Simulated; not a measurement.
# BN: a point defect seen from the nuclei (Bi on a B site), part 4 of 4

Wanted: the field gradients around Bi on a B site in BN, cell charge 0, before and after the neighbours move. The cell is a supercell built from an entry of the Crystallography Open Database (COD) (the entry's cell lengths or inner coordinates differ somewhat from later room-temperature determinations). Planned: a single point, then a relaxation, then a check of xc with symmetry, then r2SCAN.

DFT, PBE, plane-wave PAW, default files, scalar-relativistic, as far as a step names no other. The steps go on from the part before.

### Step 5. R2SCAN at the relaxed positions

The COD entry's cell or inner coordinates are ideal or old and differ from later refinements, so a difference from it is no clean test against experiment.

File input.yaml:

```yaml
crystal:
  lattice:
    - [7.4947200001, 0.0, 0.0]
    - [-3.74736, 6.4906179143, 0.0]
    - [0.0, 0.0, 6.6357]
  atoms:
    - { symbol: Bi, position: [0.1111111111, 0.2222222222, 0.25] }
    - { symbol: B, position: [0.1108695022, 0.5689436275, 0.25] }
    - { symbol: B, position: [0.1108695022, 0.875259208, 0.25] }
    - { symbol: B, position: [0.4580741253, 0.2224638312, 0.25] }
    - { symbol: B, position: [0.4580741253, 0.5689436275, 0.25] }
    - { symbol: B, position: [0.4444444444, 0.8888888889, 0.25] }
    - { symbol: B, position: [0.7643897058, 0.2224638312, 0.25] }
    - { symbol: B, position: [0.7777777778, 0.5555555556, 0.25] }
    - { symbol: B, position: [0.7643897058, 0.875259208, 0.25] }
    - { symbol: B, position: [0.2222233764, 0.1111099569, 0.75] }
    - { symbol: B, position: [0.2222233764, 0.4444467528, 0.75] }
    - { symbol: B, position: [0.2223121187, 0.777822726, 0.75] }
    - { symbol: B, position: [0.5555106073, 0.1110212147, 0.75] }
    - { symbol: B, position: [0.5554138611, 0.4443735972, 0.75] }
    - { symbol: B, position: [0.5555106073, 0.777822726, 0.75] }
    - { symbol: B, position: [0.8888865805, 0.1111099569, 0.75] }
    - { symbol: B, position: [0.8889597361, 0.4443735972, 0.75] }
    - { symbol: B, position: [0.8889597361, 0.7779194722, 0.75] }
    - { symbol: "N", position: [0.1111111111, 0.2222222222, 0.75] }
    - { symbol: "N", position: [0.1111344169, 0.555577593, 0.75] }
    - { symbol: "N", position: [0.1111344169, 0.8888901572, 0.75] }
    - { symbol: "N", position: [0.4444431761, 0.2221989164, 0.75] }
    - { symbol: "N", position: [0.4444431761, 0.555577593, 0.75] }
    - { symbol: "N", position: [0.4444444444, 0.8888888889, 0.75] }
    - { symbol: "N", position: [0.7777557403, 0.2221989164, 0.75] }
    - { symbol: "N", position: [0.7777777778, 0.5555555556, 0.75] }
    - { symbol: "N", position: [0.7777557403, 0.8888901572, 0.75] }
    - { symbol: "N", position: [0.2556724437, 0.0776608896, 0.25] }
    - { symbol: "N", position: [0.2556724437, 0.5113448874, 0.25] }
    - { symbol: "N", position: [0.2240224644, 0.7786778989, 0.25] }
    - { symbol: "N", position: [0.5546554345, 0.109310869, 0.25] }
    - { symbol: "N", position: [0.5558656456, 0.4445994894, 0.25] }
    - { symbol: "N", position: [0.5546554345, 0.7786778989, 0.25] }
    - { symbol: "N", position: [0.8219884459, 0.0776608896, 0.25] }
    - { symbol: "N", position: [0.8887338439, 0.4445994894, 0.25] }
    - { symbol: "N", position: [0.8887338439, 0.7774676878, 0.25] }
kpoints:
  mp_grid: { grid: [3, 3, 3] }
scf:
  occupations: { method: fermi_dirac, width: 0.01 }
hamiltonian:
  xc: r2scan
  pseudopotentials: { kind: paw }
output:
  forces: true
  stress: true
  populations: true
  efg:
    quadrupole_moments_barn: { Bi: -0.516, B: 0.04059, "N": 0.02044 }
    contact_densities: true
```

Started as:

```bash
> dft run input.yaml --threads 1 --pin off --max-ram 3072MiB --backend cpu --events-out ev --progress --plain --runs-dir out
```

Output:

```text
Warning: RAYON_NUM_THREADS=1 ignored (pool sized by the plan → 1); use --threads N
Bi: output.efg is read without spin–orbit coupling, which moves field gradients at and beside such atoms by some per cent and up to a factor of two; PAW files take it under magnetization.noncollinear and magnetization.spin_orbit
Engine: dft, aarch64-unknown-linux-gnu
Pseudopotentials: kind: paw
Pseudopotential: Bi, paw, valence charge 15, recommended cutoff 500 eV (meta_gga), Bi.paw
Pseudopotential: B, paw, valence charge 3, recommended cutoff 500 eV (meta_gga), B.paw
Pseudopotential: N, paw, valence charge 5, recommended cutoff 500 eV (meta_gga), N.paw
Functional definition: r2SCAN
  parameter k0 = 0.174
  parameter k1 = 0.065
  parameter a1 = 4.9479
  exchange = r2scan_x(k0 = k0, k1 = k1, a1 = a1)
  correlation = r2scan_c
Crystal: 36 atoms, lattice volume = 322.796 Å³
Basis set: ecut = 500 eV, 8203 PW (Γ), exchange–correlation on 240×240×200 points (64 copies of the dense FFT grid, shifted against one another)
Bands: 114, of which v1, the nominal top of the filled ones, is band 78 counted from 1 (77 counted from 0)
Symmetry: 12 space group operations
Space group: P-6m2 (ITA 187), of the structure as read, at distance tolerance 6.9e-5 Å
k-points: 6 of 27 (time reversal used)
Non-local potential: Bi, projectors of the file, l = 0: 2, l = 1: 2, l = 2: 2, l = 3: 2
Non-local potential: B, projectors of the file, l = 0: 2, l = 1: 2, l = 2: 1
Non-local potential: N, projectors of the file, l = 0: 2, l = 1: 2, l = 2: 1
PAW form: soft (Blöchl's): semilocal exchange-correlation on the pseudo side does not see the compensation charge
PAW frozen core: Bi, regenerated for the run's functional (the file was generated under x = pbe(κ = 0.804, μ = 0.2195149727645171), c = pbe(β = 0.06672455060314922))
PAW frozen core: B, regenerated for the run's functional (the file was generated under x = pbe(κ = 0.804, μ = 0.2195149727645171), c = pbe(β = 0.06672455060314922))
PAW frozen core: N, regenerated for the run's functional (the file was generated under x = pbe(κ = 0.804, μ = 0.2195149727645171), c = pbe(β = 0.06672455060314922))
PAW one-centre angular grid: Bi, 590 points (default); XC on 160 Gauss nodes
PAW one-centre angular grid: B, 302 points (default); XC on 160 Gauss nodes
PAW one-centre angular grid: N, 302 points (default); XC on 160 Gauss nodes
Initial density: superposition of atomic densities (neutral atoms: chi_scale 0, normalization atom), corrected by the library's trained network
Initial wavefunctions: pseudopotential atomic-orbital guess
Functional: x = r2scan, c = r2scan; τ floored in thin density (d = 2e-4 eV/Å³)
SCF iter   1: F=—  HF=-22028.804181 eV  |F-HF|=—  |Δ(HF+E_count)|=         —  Δρ=1.28e-2  dr2=1.10e0  dr2_τ=6.93e0  ethr=1.77e-3  ⟨swp⟩=6.8  Hψ=3326  notcnv=0  defer=116
preconditioner: auto → Resta (q_TF=auto, 2.417 Å⁻¹)  ε∞=3.2  [insulator: Δε(μ)=0.068 eV  Ē_g=16.650 eV  σ=0.010 eV  W_gap=0.94  n_scr=70 (ndim 8)  ℏωp=25.0 eV  f_vac=0.018  D(μ)=0.94/eV (n_scr^D=0)  ε∞_Penn≈3.2]
SCF iter   2: F=—  HF=-22029.802260 eV  |F-HF|=—  |Δ(HF+E_count)|=   9.98e-1  Δρ=7.71e-3  dr2=2.78e-1  dr2_τ=7.42e-3  ethr=7.04e-4  ⟨swp⟩=2.8  Hψ=1205  notcnv=0  defer=170
preconditioner: auto → LDOS  [insulator: Δε(μ)=0.035 eV  Ē_g=16.669 eV  σ=0.010 eV  W_gap=0.71  n_scr=70 (ndim 8)  ℏωp=25.0 eV  f_vac=0.016  D(μ)=3.74/eV (n_scr^D=20)  ε∞_Penn≈3.2  β→1.0]
SCF iter   3: F=—  HF=-22029.755032 eV  |F-HF|=—  |Δ(HF+E_count)|=   4.72e-2  Δρ=4.55e-3  dr2=7.31e-2  dr2_τ=5.05e-3  ethr=1.78e-4  ⟨swp⟩=2.8  Hψ=1023  notcnv=0  defer=170
SCF iter   4: F=—  HF=-22029.739353 eV  |F-HF|=—  |Δ(HF+E_count)|=   1.57e-2  Δρ=2.32e-3  dr2=2.10e-2  dr2_τ=9.43e-4  ethr=4.69e-5  ⟨swp⟩=2.2  Hψ=1243  notcnv=0  defer=175
SCF iter   5: F=—  HF=-22029.736862 eV  |F-HF|=—  |Δ(HF+E_count)|=   2.49e-3  Δρ=1.24e-3  dr2=7.87e-3  dr2_τ=2.98e-4  ethr=1.35e-5  ⟨swp⟩=2.0  Hψ=968  notcnv=0  defer=175
SCF iter   6: F=—  HF=-22029.736414 eV  |F-HF|=—  |Δ(HF+E_count)|=   4.48e-4  Δρ=1.00e-3  dr2=5.39e-3  dr2_τ=1.82e-4  ethr=5.04e-6  ⟨swp⟩=2.0  Hψ=965  notcnv=0  defer=175
SCF iter   7: F=—  HF=-22029.735073 eV  |F-HF|=—  |Δ(HF+E_count)|=   1.34e-3  Δρ=3.49e-4  dr2=7.64e-4  dr2_τ=1.78e-5  ethr=3.45e-6  ⟨swp⟩=2.0  Hψ=877  notcnv=0  defer=175
SCF iter   8: F=—  HF=-22029.734907 eV  |F-HF|=—  |Δ(HF+E_count)|=   1.66e-4  Δρ=1.55e-4  dr2=1.14e-4  dr2_τ=3.95e-6  ethr=4.90e-7  ⟨swp⟩=2.0  Hψ=982  notcnv=0  defer=175
SCF iter   9: F=—  HF=-22029.734913 eV  |F-HF|=—  |Δ(HF+E_count)|=   6.41e-6  Δρ=8.66e-5  dr2=2.86e-5  dr2_τ=1.53e-6  ethr=7.29e-8  ⟨swp⟩=2.0  Hψ=803  notcnv=0  defer=175
SCF iter  10: F=—  HF=-22029.734899 eV  |F-HF|=—  |Δ(HF+E_count)|=   1.37e-5  Δρ=5.23e-5  dr2=1.01e-5  dr2_τ=5.20e-7  ethr=1.83e-8  ⟨swp⟩=2.0  Hψ=871  notcnv=0  defer=175
SCF iter  11: F=—  HF=-22029.734898 eV  |F-HF|=—  |Δ(HF+E_count)|=   1.40e-6  Δρ=3.12e-5  dr2=3.62e-6  dr2_τ=2.10e-7  ethr=6.51e-9  ⟨swp⟩=2.0  Hψ=902  notcnv=0  defer=175
SCF iter  12: F=—  HF=-22029.734898 eV  |F-HF|=—  |Δ(HF+E_count)|=   2.27e-7  Δρ=1.36e-5  dr2=6.64e-7  dr2_τ=3.66e-8  ethr=2.32e-9  ⟨swp⟩=2.0  Hψ=900  notcnv=0  defer=175
SCF iter  13: F=—  HF=-22029.734898 eV  |F-HF|=—  |Δ(HF+E_count)|=   1.20e-7  Δρ=6.69e-6  dr2=1.38e-7  dr2_τ=1.73e-8  ethr=4.26e-10  ⟨swp⟩=2.0  Hψ=941  notcnv=0  defer=175
SCF iter  14: F=-22029.734898 eV  HF=-22029.734898 eV  |F-HF|=1.01e-9  |Δ(HF+E_count)|=   1.12e-8  Δρ=2.00e-6  dr2=1.27e-8  dr2_τ=1.00e-9  ethr=6.41e-11  ⟨swp⟩=20.0  Hψ=5221  notcnv=0
SCF 1 converged in 14 iterations: F = -22029.734898 eV  dr2 = 1.27e-8
SCF converged after 14 iterations
Free energy (F): -22029.734898 eV
Harris-Foulkes:  -22029.734898 eV  (|F-HF|=1.01e-9)
Internal energy: -22029.732753 eV  (E = F + TS)
E sigma→0 (E₀):  -22029.733826 eV
Entropy (-TS):   -0.002145 eV (-0.060 meV/atom)
Fermi energy:    10.093785 eV
--- Per-component energies (eV) ---
[... 16 lines left out ...]
--- Forces (eV/Å), atoms counted from 1 ---
  atom   1  Bi    -0.00000000    -0.00000000     0.00000000
  atom   2  B      0.23523497     0.14828184     0.00000000
  atom   3  B      0.24603333     0.12957853     0.00000000
  atom   4  B      0.01079836    -0.27786038     0.00000000
  atom   5  B     -0.23523497     0.14828184     0.00000000
  atom   6  B     -0.00000000    -0.00000000     0.00000000
  atom   7  B     -0.01079836    -0.27786038     0.00000000
  atom   8  B      0.00000000    -0.00000000     0.00000000
  atom   9  B     -0.24603333     0.12957853     0.00000000
  atom  10  B     -0.05528139     0.03191673     0.00000000
  atom  11  B     -0.00000000    -0.06383345     0.00000000
  atom  12  B     -0.00762905    -0.00440463     0.00000000
  atom  13  B      0.00000000     0.00880927     0.00000000
  atom  14  B     -0.02011677    -0.01161442     0.00000000
  atom  15  B      0.00762905    -0.00440463     0.00000000
  atom  16  B      0.05528139     0.03191673     0.00000000
  atom  17  B      0.02011677    -0.01161442     0.00000000
  atom  18  B      0.00000000     0.02322885     0.00000000
  atom  19  N     -0.00000000    -0.00000000     0.00000000
  atom  20  N     -0.01572285     0.00197730     0.00000000
  atom  21  N     -0.00614903    -0.01460504     0.00000000
  atom  22  N      0.00957382     0.01262774     0.00000000
  atom  23  N      0.01572285     0.00197730     0.00000000
  atom  24  N     -0.00000000    -0.00000000     0.00000000
  atom  25  N     -0.00957382     0.01262774     0.00000000
  atom  26  N     -0.00000000    -0.00000000     0.00000000
  atom  27  N      0.00614903    -0.01460504     0.00000000
  atom  28  N     -0.23547625     0.13595228     0.00000000
  atom  29  N     -0.00000000    -0.27190456     0.00000000
  atom  30  N     -0.17425424    -0.10060573     0.00000000
  atom  31  N      0.00000000     0.20121147     0.00000000
  atom  32  N      0.00577313     0.00333312     0.00000000
  atom  33  N      0.17425424    -0.10060573     0.00000000
  atom  34  N      0.23547625     0.13595228     0.00000000
  atom  35  N     -0.00577313     0.00333312     0.00000000
  atom  36  N     -0.00000000    -0.00666624     0.00000000
  max |Σ_I F_I| component: 1.09e-16 eV/Å
--- Stress (GPa, compression-positive) ---
       36.333215       0.000000       0.000000
        0.000000      36.333215       0.000000
        0.000000       0.000000       2.367447
  P = ⅓ Tr σ = 25.0113 GPa (250.113 kbar)
--- PAW observables at the nuclei: V_zz in 10²¹ V/m², potentials from the cell's mean, atoms counted from 1 ---
  atom   1  Bi V_zz =   -45.087622   η = 0.0000   by run symmetry: allowed   C_q = +562.5504 MHz
            electrostatic potential = -17827.271762 V   contact ρ = 17898305.456116 e/Å³
  atom   2  B  V_zz =    +2.819743   η = 0.1811   by run symmetry: allowed   C_q = +2.7675 MHz
            electrostatic potential = -323.942758 V   contact ρ = 485.540208 e/Å³
  atom   3  B  V_zz =    +2.819743   η = 0.1811   by run symmetry: allowed   C_q = +2.7675 MHz
            electrostatic potential = -323.942758 V   contact ρ = 485.540206 e/Å³
  atom   4  B  V_zz =    +2.819743   η = 0.1811   by run symmetry: allowed   C_q = +2.7675 MHz
            electrostatic potential = -323.942758 V   contact ρ = 485.540209 e/Å³
  atom   5  B  V_zz =    +2.819743   η = 0.1811   by run symmetry: allowed   C_q = +2.7675 MHz
            electrostatic potential = -323.942758 V   contact ρ = 485.540208 e/Å³
  atom   6  B  V_zz =    +2.759019   η = 0.0000   by run symmetry: allowed   C_q = +2.7079 MHz
            electrostatic potential = -323.491615 V   contact ρ = 485.493788 e/Å³
  atom   7  B  V_zz =    +2.819743   η = 0.1811   by run symmetry: allowed   C_q = +2.7675 MHz
            electrostatic potential = -323.942758 V   contact ρ = 485.540209 e/Å³
  atom   8  B  V_zz =    +2.845117   η = 0.0000   by run symmetry: allowed   C_q = +2.7924 MHz
            electrostatic potential = -322.912357 V   contact ρ = 485.348440 e/Å³
  atom   9  B  V_zz =    +2.819743   η = 0.1811   by run symmetry: allowed   C_q = +2.7675 MHz
            electrostatic potential = -323.942758 V   contact ρ = 485.540206 e/Å³
  atom  10  B  V_zz =    +2.966745   η = 0.0049   by run symmetry: allowed   C_q = +2.9117 MHz
            electrostatic potential = -323.336617 V   contact ρ = 485.345700 e/Å³
  atom  11  B  V_zz =    +2.966745   η = 0.0049   by run symmetry: allowed   C_q = +2.9117 MHz
            electrostatic potential = -323.336617 V   contact ρ = 485.345700 e/Å³
  atom  12  B  V_zz =    +2.953120   η = 0.0015   by run symmetry: allowed   C_q = +2.8984 MHz
            electrostatic potential = -323.330880 V   contact ρ = 485.355972 e/Å³
  atom  13  B  V_zz =    +2.953120   η = 0.0015   by run symmetry: allowed   C_q = +2.8984 MHz
            electrostatic potential = -323.330880 V   contact ρ = 485.355972 e/Å³
  atom  14  B  V_zz =    +2.920977   η = 0.0087   by run symmetry: allowed   C_q = +2.8668 MHz
            electrostatic potential = -323.337441 V   contact ρ = 485.346614 e/Å³
  atom  15  B  V_zz =    +2.953120   η = 0.0015   by run symmetry: allowed   C_q = +2.8984 MHz
            electrostatic potential = -323.330880 V   contact ρ = 485.355972 e/Å³
  atom  16  B  V_zz =    +2.966745   η = 0.0049   by run symmetry: allowed   C_q = +2.9117 MHz
            electrostatic potential = -323.336617 V   contact ρ = 485.345700 e/Å³
  atom  17  B  V_zz =    +2.920977   η = 0.0087   by run symmetry: allowed   C_q = +2.8668 MHz
            electrostatic potential = -323.337441 V   contact ρ = 485.346614 e/Å³
  atom  18  B  V_zz =    +2.920977   η = 0.0087   by run symmetry: allowed   C_q = +2.8668 MHz
            electrostatic potential = -323.337441 V   contact ρ = 485.346614 e/Å³
  atom  19  N  V_zz =    +0.535514   η = 0.0000   by run symmetry: allowed   C_q = +0.2647 MHz
            electrostatic potential = -513.700089 V   contact ρ = 1408.815962 e/Å³
  atom  20  N  V_zz =    -0.209233   η = 0.2966   by run symmetry: allowed   C_q = -0.1034 MHz
            electrostatic potential = -513.625029 V   contact ρ = 1407.848132 e/Å³
  atom  21  N  V_zz =    -0.209233   η = 0.2966   by run symmetry: allowed   C_q = -0.1034 MHz
            electrostatic potential = -513.625029 V   contact ρ = 1407.848132 e/Å³
  atom  22  N  V_zz =    -0.209233   η = 0.2966   by run symmetry: allowed   C_q = -0.1034 MHz
            electrostatic potential = -513.625029 V   contact ρ = 1407.848132 e/Å³
  atom  23  N  V_zz =    -0.209233   η = 0.2966   by run symmetry: allowed   C_q = -0.1034 MHz
            electrostatic potential = -513.625029 V   contact ρ = 1407.848132 e/Å³
  atom  24  N  V_zz =    -0.264971   η = 0.0000   by run symmetry: allowed   C_q = -0.1310 MHz
            electrostatic potential = -513.617289 V   contact ρ = 1407.808521 e/Å³
  atom  25  N  V_zz =    -0.209233   η = 0.2966   by run symmetry: allowed   C_q = -0.1034 MHz
            electrostatic potential = -513.625029 V   contact ρ = 1407.848132 e/Å³
  atom  26  N  V_zz =    -0.235315   η = 0.0000   by run symmetry: allowed   C_q = -0.1163 MHz
            electrostatic potential = -513.589495 V   contact ρ = 1407.820254 e/Å³
  atom  27  N  V_zz =    -0.209233   η = 0.2966   by run symmetry: allowed   C_q = -0.1034 MHz
            electrostatic potential = -513.625029 V   contact ρ = 1407.848132 e/Å³
  atom  28  N  V_zz =    -1.144803   η = 0.6385   by run symmetry: allowed   C_q = -0.5658 MHz
            electrostatic potential = -514.707258 V   contact ρ = 1410.321263 e/Å³
  atom  29  N  V_zz =    -1.144803   η = 0.6385   by run symmetry: allowed   C_q = -0.5658 MHz
            electrostatic potential = -514.707258 V   contact ρ = 1410.321263 e/Å³
  atom  30  N  V_zz =    -3.288391   η = 0.0537   by run symmetry: allowed   C_q = -1.6252 MHz
            electrostatic potential = -514.352618 V   contact ρ = 1408.388112 e/Å³
  atom  31  N  V_zz =    -3.288391   η = 0.0537   by run symmetry: allowed   C_q = -1.6252 MHz
            electrostatic potential = -514.352618 V   contact ρ = 1408.388112 e/Å³
  atom  32  N  V_zz =    -1.443769   η = 0.4749   by run symmetry: allowed   C_q = -0.7136 MHz
            electrostatic potential = -513.134870 V   contact ρ = 1407.585989 e/Å³
  atom  33  N  V_zz =    -3.288391   η = 0.0537   by run symmetry: allowed   C_q = -1.6252 MHz
            electrostatic potential = -514.352618 V   contact ρ = 1408.388112 e/Å³
  atom  34  N  V_zz =    -1.144803   η = 0.6385   by run symmetry: allowed   C_q = -0.5658 MHz
            electrostatic potential = -514.707258 V   contact ρ = 1410.321263 e/Å³
  atom  35  N  V_zz =    -1.443769   η = 0.4749   by run symmetry: allowed   C_q = -0.7136 MHz
            electrostatic potential = -513.134870 V   contact ρ = 1407.585989 e/Å³
  atom  36  N  V_zz =    -1.443769   η = 0.4749   by run symmetry: allowed   C_q = -0.7136 MHz
            electrostatic potential = -513.134870 V   contact ρ = 1407.585989 e/Å³
--- Band table (eV; the first three rows and the last of 6) ---
[... 4 lines left out ...]
--- Löwdin populations: 36 sites ---
  site symbol       q [e]
[... 36 lines left out ...]
  spilling = 0.007820 (of n_electrons = 156.000000)
```

Run time: 2 min. Hardware: 1 thread of Arm Neoverse V1, shared host; peak memory 1.3 GiB.

At the end: no gap over 0.1 eV on the mesh, largest force 0.278 eV/Å, pressure 25.0 GPa.

What changed since step 3 (V_zz in 10²¹ V/m²; 10 of 14 rows, with the four largest changes of size):

| site | atoms | V_zz, PBE relaxed | V_zz, r2SCAN | η, PBE relaxed | η, r2SCAN |
| --- | --- | --- | --- | --- | --- |
| Bi | 1 | -36.9 | -45.1 | 0.00 | 0.00 |
| N28 | 28, 29, 34 | -1.00 | -1.14 | 0.72 | 0.64 |
| B2 | 2, 3, 4, … | 2.66 | 2.82 | 0.19 | 0.18 |
| N32 | 32, 35, 36 | -1.42 | -1.44 | 0.48 | 0.47 |
| N19 | 19 | 0.63 | 0.54 | 0.00 | 0.00 |
| B10 | 10, 11, 16 | 2.84 | 2.97 | 0.00 | 0.00 |
| N30 | 30, 31, 33 | -3.18 | -3.29 | 0.02 | 0.05 |
| N20 | 20, 21, 22, … | -0.14 | -0.21 | 0.31 | 0.30 |
| B6 | 6 | 2.63 | 2.76 | 0.00 | 0.00 |
| B14 | 14, 17, 18 | 2.77 | 2.92 | 0.01 | 0.01 |

The sizes of the gradients above 0.15 moved by 6 % in the median, 44 % at the site that moves most (small gradients counted from 0.15; N20, -0.14 to -0.21). The cutoff follows the datasets, from 420 to 500 eV.

### Step 6. From gradients to spectra (values of step 3)

¹⁴N (I = 1, Q = 20.44 mb) in zero field: pure quadrupole lines, for atoms at rest. Strengths are squared matrix elements for a powder, against the strongest line of the same site.

| site | count | line (MHz) | strength |
| --- | --- | --- | --- |
| N28 | 3 | 0.178 | 1.00 |
| N28 | 3 | 0.282 | 1.00 |
| N28 | 3 | 0.460 | 1.00 |
| N32 | 3 | 0.168 | 1.00 |
| N32 | 3 | 0.443 | 1.00 |
| N32 | 3 | 0.611 | 1.00 |
| N19 | 1 | 0.235 | 1.00 |
| N30 | 3 | 0.016 | 1.00 |
| N30 | 3 | 1.17 | 1.00 |
| N30 | 3 | 1.19 | 1.00 |
| N20 | 6 | 0.011 | 1.00 |
| N20 | 6 | 0.047 | 1.00 |
| N20 | 6 | 0.058 | 1.00 |
| N24 | 1 | 0.077 | 1.00 |

### Step 7. Results

What follows sums up all 4 parts.

| quantity | value |
| --- | --- |
| state (step 3) | no gap over 0.1 eV on the mesh, largest force 0.005 eV/Å, pressure 28.6 GPa |
| V_zz by site, step 3 (10²¹ V/m²) | Bi -36.9, N28 -1.00, B2 2.66, N32 -1.42, N19 0.63, B10 2.84, N30 -3.18, N20 -0.14, … |
| largest C_Q in size, step 3 | 461 MHz, ²⁰⁹Bi at Bi |
| step 3 (ions relaxed) against step 2 | 47 % in the median, over a factor of two at the site that moves most (small gradients counted from 0.15; N30, 0.15 to -3.18), with a change of sign at Bi, N32, N30 |
| step 4 (hamiltonian.xc = r2scan, crystal.symmetry = detect: false) against step 2, before relaxation | 6 % in the median, 13 % at the site that moves most (small gradients counted from 0.15; B2, 1.86 to 2.09) |
| step 5 (r2SCAN) against step 3 | 6 % in the median, 44 % at the site that moves most (small gradients counted from 0.15; N20, -0.14 to -0.21) |

Site Bi (3 N at 1.88 Å; also 5 N at 2.89–3.32 Å) carries the largest gradient. The runs allow no spin. The relaxation kept the symmetry P-6m2, so a distorted place of lower energy may have been missed. With states at the Fermi level, this mesh doesn't settle the gradients near the defect. The cell stands at 29 GPa, so host cell and defect together are far from ambient conditions, and the values don't describe a crystal at zero pressure. Relaxing moved atoms by up to 0.43 Å and single gradients by over a factor of two in size at the worst site (47 % in the median) (gradients over 0.15 counted), so at some sites the starting positions were a poor guide. Between PBE relaxed and r2SCAN the gradients differ by up to 44 % at the worst site (6 % in the median). The highest ¹⁴N quadrupole line lies at 1.19 MHz, for nuclei at rest; thermal motion mostly lowers such lines a little. The run isn't spin-polarised, and a state with spin may lie lower. The defect repeats with the cell of 36 atoms, so it feels its images: sites between two images don't show the values beside a lone defect, and zeros or small values of η there can come from the images' arrangement. B and N carry a gradient in the pure host already, so the values there aren't the defect's effect alone. The defect cell has no gap above 0.1 eV on its mesh, so the values hang on the smearing and the k-mesh. Spin–orbit coupling is left out, which by the program's warning shifts gradients at and beside Bi by some per cent, and by up to a factor of two. The cell keeps the host's lattice, where the PBE pressure is 29 GPa.
